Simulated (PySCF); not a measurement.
**Norbornane (C7H12): geometry, electronic excitations**

Wanted: the electronic excitations of Norbornane (C7H12) (`C1C[C@H]2CC[C@@H]1C2`), by calculation.

Programs: PySCF 2.14.0, with density-fitted response routines of our own. Each step states its level of theory. These are calculated values for one molecule in the gas phase, unless marked as measured. Atoms count from 0, in the outputs and in this text.

### Step 1. The molecule as given

19 atoms, charge 0, multiplicity 1; geometry from: GFN2-xTB.

Bonds of the start (Å): C0–C1 1.54, C1–C2 1.53, C2–C3 1.53, C3–C4 1.54, C4–C5 1.53, C5–C6 1.53, C5–C0 1.53, C6–C2 1.53, C0–H7 1.09, C0–H8 1.09, C1–H9 1.09, C1–H10 1.09, C2–H11 1.09, C3–H12 1.09, C3–H13 1.09, C4–H14 1.09, C4–H15 1.09, C5–H16 1.09, C6–H17 1.09, C6–H18 1.09.

### Step 2. Relaxing the molecule at PBE0-D3(BJ)/def2-SVP

The job: settings as JSON, then the geometry in Å.

```
{"job": {"xc": "PBE0", "basis": "def2-SVP", "d3": "d3bj", "grid": 1, "kind": "geom"}, "charge": 0, "multiplicity": 1}
C      1.165038     0.995974    -0.055792
C      1.230020    -0.319235    -0.858771
C      0.077035    -1.140627    -0.271862
C     -1.243160    -0.515958    -0.736436
C     -1.308641     0.799064     0.066599
C     -0.017572     0.766140     0.891825
C      0.116727    -0.724936     1.198138
H      2.083794     1.157999     0.508999
H      1.007847     1.864534    -0.694364
H      1.106111    -0.158325    -1.929184
H      2.182035    -0.828275    -0.703937
H      0.151769    -2.208168    -0.474868
H     -2.083212    -1.167565    -0.493638
H     -1.252232    -0.346015    -1.812510
H     -2.181933     0.818190     0.719602
H     -1.352608     1.676730    -0.577262
H     -0.028671     1.437670     1.749571
H      1.054648    -0.977961     1.689933
H     -0.716798    -1.119984     1.776495
```

**Question.** This job is followed by: TDDFT PBE0/6-31+G*, vertical, gas phase, core orbitals frozen in the response. Predict these results of the whole session: point group; rotational constants (main isotopes); lowest singlet (PBE0/6-31+G*); brightest single state of those computed; lowest triplet.

The runs gave:

| quantity | value |
| --- | --- |
| point group | C2v |
| rotational constants (main isotopes) | 3.73, 3.23, 2.80 GHz |
| lowest singlet (PBE0/6-31+G*) | 7.34 eV (169 nm), f = 0.000 |
| brightest single state of those computed | state 3, 7.97 eV, f = 0.026 |
| lowest triplet | 7.20 eV |

**Reading.** Over 3 steps the energy fell by 0.035 eV; of the close pairs, C6–H18 changed most, 1.089 to 1.102 Å. No frequency check was run at this level, so the end point may be a saddle. The first singlet state (HOMO→LUMO 0.98) lies at 7.34 eV and is dark; of the 10 states computed, the strongest absorption comes from state 3 at 7.97 eV. The lowest triplet lies 0.14 eV below the lowest singlet (triplets in Tamm-Dancoff, singlets in full TDDFT). The dipole moment, 0.08 D, compares with 0.09 D measured (one conformer here).

**Sources of the measured values.**

NIST CCCBDB Release 22 (SRD 101), experimental dipoles reports, for the gas: dipole moment 0.091 D.

Wall times with 19 atoms in the input: TDDFT PBE0/6-31+G*, 26 s; PBE0-D3(BJ)/def2-SVP geometry optimisation, 38 s. They ran on one thread (processor not recorded). The times give a sense of scale, and aren't a controlled comparison.
